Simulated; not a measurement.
# BaTiO3: stress in a strained cell

Aim: deform BaTiO3 (zz strain of -2 %) and compute stress, forces and field gradients with LAPW, PAW and all-electron datasets made for the crystal.

Computed with an electronic-structure code (DFT LDA, scalar-relativistic, unless a step's input says otherwise).

**1. The starting structure**

The structure is cubic, space group Pm-3m (No. 221). The conventional cell has a = 4.007 Å, b = 4.007 Å, c = 4.007 Å, α = 90.00°, β = 90.00°, γ = 90.00°. Around Ba (site symmetry m-3m) lie 12 O at 2.83 Å. Ti (site symmetry m-3m) has 6 O at 2.00 Å as nearest neighbours. O (site symmetry 4/mmm) is surrounded by 2 Ti at 2.00 Å and 4 Ba at 2.83 Å.

Structure file:

```
Ba Ti O
1.0
     4.00730    0.00000    0.00000
     0.00000    4.00730    0.00000
     0.00000    0.00000    4.00730
Ba Ti O
1 1 3
Direct
  0.50000 0.50000 0.50000
  0.00000 0.00000 0.00000
  0.50000 0.00000 0.00000
  0.00000 0.50000 0.00000
  0.00000 0.00000 0.50000
```

Atoms are numbered in the order of the input: Ba1, Ti2, O3, O4, O5.

**2. After the deformation**

Space group Pm-3m before, P4/mmm after.

**3. LAPW, all electrons**

File input.yaml:

```yaml
crystal:
  lattice:
    - [4.0073, 0.0, 0.0]
    - [0.0, 4.0073, 0.0]
    - [0.0, 0.0, 3.927154]
  atoms:
    - { symbol: Ba, position: [0.5, 0.5, 0.5] }
    - { symbol: Ti, position: [0.0, 0.0, 0.0] }
    - { symbol: O, position: [0.5, 0.0, 0.0] }
    - { symbol: O, position: [0.0, 0.5, 0.0] }
    - { symbol: O, position: [0.0, 0.0, 0.5] }
kpoints:
  mp_grid: { grid: [8, 8, 8] }
  band_path:
    path:
      - [0.0, 0.0, 0.0]
      - [0.0, 0.5, 0.0]
      - [0.5, 0.5, 0.0]
      - [0.0, 0.0, 0.0]
      - [0.0, 0.0, 0.5]
      - [0.0, 0.5, 0.5]
      - [0.5, 0.5, 0.5]
      - [0.0, 0.0, 0.5]
      - [0.0, 0.5, 0.0]
    npoints: 5
scf:
  occupations: { method: fermi_dirac, width: 0.05 }
hamiltonian:
  xc: lda
  pseudopotentials: { kind: all_electron, lapw: { basis_error: 0.001 } }
output:
  forces: true
  stress: true
  eigenvalues: true
```

On the command line:

```
> dft run input.yaml --threads 2 --pin off --max-ram 8192MiB --backend cpu --events-out ev --progress --plain --runs-dir out
```

Output (excerpt; [...] marks lines left out):

```text
LAPW: plane waves up to 10.268 Å⁻¹, error target 1.0e-3 eV per atom; small_component_spin mean_spin; O in spheres of 0.915 Å, 8 of its electrons in bands, Dirac shells []; Ti in spheres of 1.048 Å, 20 of its electrons in bands, Dirac shells []; Ba in spheres of 1.138 Å, 28 of its [...]
Pseudopotentials: kind: all_electron
Pseudopotential: Ba, LAPW, valence charge 28, Koelling and Harmon's equation, gaussian nucleus
Pseudopotential: Ti, LAPW, valence charge 20, Koelling and Harmon's equation, gaussian nucleus
Pseudopotential: O, LAPW, valence charge 8, Koelling and Harmon's equation, gaussian nucleus
Functional definition: SPW92
[...]
Crystal: 5 atoms, lattice volume = 63.064 Å³
Basis set: ecut = 401.6591920053504 eV, 1173 PW (Γ), exchange–correlation at level 2
Bands: 44, of which v1, the nominal top of the filled ones, is band 36 counted from 1 (35 counted from 0)
Symmetry: 16 space group operations
Space group: P4/mmm (ITA 123), of the structure as read, at distance tolerance 4.0e-5 Å
k-points: 75 of 512
[...]
SCF iter   1: F=—  HF=-250510.303170 eV  |F-HF|=—  |Δ(HF+E_count)|=         —  Δρ=1.34e-1  dr2=1.32e1  ethr=1.83e-2  ⟨swp⟩=2.0  Hψ=21479  notcnv=0
[...]
the basis was enlarged: its passes take 3.1 MiB over the memory plan, 2 of 2 planned eigensolver slots
[...]
SCF iter  13: F=-250504.112580 eV  HF=-250504.112580 eV  |F-HF|=1.03e-7  |Δ(HF+E_count)|=   1.02e-8  Δρ=7.90e-6  dr2=5.99e-8  ethr=6.11e-11  ⟨swp⟩=3.0  Hψ=10939  notcnv=0
[...]
NSCF: frozen V_eff on 41 k-points
SCF converged after 13 iterations
Free energy (F): -250504.112580 eV
[...]
E sigma→0 (E₀):  -250504.112580 eV
Fermi energy:    13.048172 eV
[...]
--- Forces (eV/Å), atoms counted from 1 ---
  atom   1  Ba    -0.00000000     0.00000000     0.00000000
  atom   2  Ti     0.00000000    -0.00000000     0.00000000
  atom   3  O     -0.00000000     0.00000000     0.00000000
  atom   4  O      0.00000000    -0.00000000     0.00000000
  atom   5  O     -0.00000000     0.00000000     0.00000000
[...]
--- Stress (GPa, compression-positive) ---
       -7.444194       0.000000       0.000000
        0.000000      -7.444194       0.000000
        0.000000       0.000000      -3.371375
  P = ⅓ Tr σ = -6.0866 GPa (-60.866 kbar)
--- Band table (eV; the first three rows and the last of 75) ---
[...]
```

Run time: 80 s. Hardware: 2 threads of Arm Neoverse V2, shared host; peak memory 0.94 GiB.

Result: pressure -6.09 GPa; gap 1.71 eV, indirect from A to Γ.

**4. Frozen-core PAW**

File input.yaml:

```yaml
crystal:
  lattice:
    - [4.0073, 0.0, 0.0]
    - [0.0, 4.0073, 0.0]
    - [0.0, 0.0, 3.927154]
  atoms:
    - { symbol: Ba, position: [0.5, 0.5, 0.5] }
    - { symbol: Ti, position: [0.0, 0.0, 0.0] }
    - { symbol: O, position: [0.5, 0.0, 0.0] }
    - { symbol: O, position: [0.0, 0.5, 0.0] }
    - { symbol: O, position: [0.0, 0.0, 0.5] }
kpoints:
  mp_grid: { grid: [8, 8, 8] }
scf:
  occupations: { method: fermi_dirac, width: 0.05 }
hamiltonian:
  xc: lda
  pseudopotentials: { kind: paw }
output:
  forces: true
  stress: true
  eigenvalues: true
  efg: { contact_densities: true }
```

On the command line:

```
> dft run input.yaml --threads 2 --pin off --max-ram 8192MiB --backend cpu --events-out ev --progress --plain --runs-dir out
```

Output (excerpt; [...] marks lines left out):

```text
Ba: output.efg is read without spin–orbit coupling, which moves field gradients at and beside such atoms by some per cent and up to a factor of two; PAW files take it under magnetization.noncollinear and magnetization.spin_orbit
[...]
Pseudopotentials: kind: paw
Pseudopotential: Ba, paw, valence charge 10, recommended cutoff 420 eV (normal)
Pseudopotential: Ti, paw, valence charge 12, recommended cutoff 420 eV (normal)
Pseudopotential: O, paw, valence charge 6, recommended cutoff 420 eV (normal)
[... 1 set-up line as earlier in the session ...]
[...]
Crystal: 5 atoms, lattice volume = 63.064 Å³
Basis set: ecut = 420 eV, 1229 PW (Γ)
Bands: 25, of which v1, the nominal top of the filled ones, is band 20 counted from 1 (19 counted from 0)
[... 2 set-up lines as earlier in the session ...]
k-points: 75 of 512
[...]
--- Stress (GPa, compression-positive) ---
       -7.546580       0.000000       0.000000
        0.000000      -7.546580       0.000000
        0.000000       0.000000      -3.491274
  P = ⅓ Tr σ = -6.1948 GPa (-61.948 kbar)
--- PAW observables at the nuclei: V_zz in 10²¹ V/m², potentials from the cell's mean, atoms counted from 1 ---
  atom   1  Ba V_zz =    -0.211901   η = 0.0000   by run symmetry: allowed
            electrostatic potential = -9628.605280 V   contact ρ = 2057490.219951 e/Å³
  atom   2  Ti V_zz =    -1.936240   η = 0.0000   by run symmetry: allowed
            electrostatic potential = -2530.255311 V   contact ρ = 56425.492374 e/Å³
  atom   3  O  V_zz =    +2.443636   η = 0.2662   by run symmetry: allowed
            electrostatic potential = -627.854883 V   contact ρ = 2125.136059 e/Å³
[...]
            electrostatic potential = -627.854883 V   contact ρ = 2125.136059 e/Å³
[...]
            electrostatic potential = -627.809064 V   contact ρ = 2125.181742 e/Å³
--- Band table (eV; the first three rows and the last of 75) ---
[... band rows left out ...]
[...]
```

Wall time 5.3 s (2 threads of Arm Neoverse V2, shared host); peak memory 0.46 GiB.

In short: pressure -6.19 GPa; gap on the k mesh 1.71 eV; Vzz Ba1 -0.21 (η = 0.00), Ti2 -1.94 (η = 0.00), O3 2.44 (η = 0.27), O5 1.49 (η = 0.00) (10²¹ V/m²).

**5. All-electron PAW on datasets made for the crystal**

input.yaml, as its differences from that of step 4:

```diff
@@ -17,3 +17,3 @@
   xc: lda
-  pseudopotentials: { kind: paw }
+  pseudopotentials: { kind: all_electron, datasets: crystal }
 output:
```

On the command line:

```
> dft run input.yaml --threads 2 --pin off --max-ram 8192MiB --backend cpu --events-out ev --progress --plain --runs-dir out
```

Output (excerpt; [...] marks lines left out):

```text
[...]
Ba: output.efg is read without spin–orbit coupling, which moves field gradients at and beside such atoms by some per cent and up to a factor of two; PAW files take it under magnetization.noncollinear and magnetization.spin_orbit
[...]
[... 1 set-up line as earlier in the session ...]
Pseudopotential: Ba, paw, valence charge 10, recommended cutoff 560 eV (normal), Koelling and Harmon's equation, gaussian nucleus
Pseudopotential: Ti, paw, valence charge 12, recommended cutoff 560 eV (normal), Koelling and Harmon's equation, gaussian nucleus
Pseudopotential: O, paw, valence charge 6, recommended cutoff 560 eV (normal), Koelling and Harmon's equation, gaussian nucleus
[... 1 set-up line as earlier in the session ...]
[...]
Crystal: 5 atoms, lattice volume = 63.064 Å³
Basis set: ecut = 560 eV, 1895 PW (Γ)
Bands: 25, of which v1, the nominal top of the filled ones, is band 20 counted from 1 (19 counted from 0)
[...]
--- Stress (GPa, compression-positive) ---
       -7.444515       0.000000       0.000000
        0.000000      -7.444515       0.000000
        0.000000       0.000000      -3.371468
  P = ⅓ Tr σ = -6.0868 GPa (-60.868 kbar)
--- PAW observables at the nuclei: V_zz in 10²¹ V/m², potentials from the cell's mean, atoms counted from 1 ---
  atom   1  Ba V_zz =    -0.211421   η = 0.0000   by run symmetry: allowed
            electrostatic potential = -9623.566840 V   contact ρ = 2057075.730043 e/Å³
  atom   2  Ti V_zz =    -1.923913   η = 0.0000   by run symmetry: allowed
            electrostatic potential = -2527.061097 V   contact ρ = 56472.067864 e/Å³
  atom   3  O  V_zz =    +2.336337   η = 0.2753   by run symmetry: allowed
            electrostatic potential = -625.831771 V   contact ρ = 2125.659620 e/Å³
[...]
            electrostatic potential = -625.831771 V   contact ρ = 2125.659620 e/Å³
[...]
            electrostatic potential = -625.780989 V   contact ρ = 2125.705735 e/Å³
--- Band table (eV; the first three rows and the last of 75) ---
[... band rows left out ...]
[...]
```

Run time: 28 s. Hardware: 2 threads of Arm Neoverse V2, shared host; peak memory 1.2 GiB.

In short: pressure -6.09 GPa; gap on the k mesh 1.71 eV; Vzz Ba1 -0.21 (η = 0.00), Ti2 -1.92 (η = 0.00), O3 2.34 (η = 0.28), O5 1.39 (η = 0.00) (10²¹ V/m²).

**6. Stress and forces compared**

Stress (GPa, compression positive):

```
          method     xx     yy     zz    yz    xz    xy
            LAPW  -7.44  -7.44  -3.37  0.00  0.00  0.00
             PAW  -7.55  -7.55  -3.49  0.00  0.00  0.00
crystal datasets  -7.44  -7.44  -3.37  0.00  0.00  0.00
```

| method | pressure (GPa) | gap on the k mesh (eV) | Vzz Ba1 (10²¹ V/m²) | Vzz Ti2 (10²¹ V/m²) | Vzz O3 (10²¹ V/m²) | SCF cycles, all passes |
| --- | --- | --- | --- | --- | --- | --- |
| LAPW | -6.09 | 1.71 | – | – | – | 13 |
| PAW | -6.19 | 1.71 | -0.21 | -1.94 | 2.44 | 6 |
| crystal datasets | -6.09 | 1.71 | -0.21 | -1.92 | 2.34 | 11 |

**7. Outcome**

| quantity | value |
| --- | --- |
| pressure | LAPW -6.09, PAW -6.19, crystal datasets -6.09 GPa |
| largest shear or deviatoric stress (LAPW) | 2.72 GPa |

In words: The largest part of the stress beyond the pressure is 2.72 GPa in size, in the zz component; the atoms are carried along and not relaxed. No run of the undeformed cell stands beside it, so the pressure holds what the given cell had before the change. PAW: stress within 0.12 GPa of LAPW. Crystal datasets: stress within 0.01 GPa of LAPW. Spin-orbit coupling is left out, though the cell holds Ba; in elements this heavy it can shift bands and gaps by tenths of an eV.
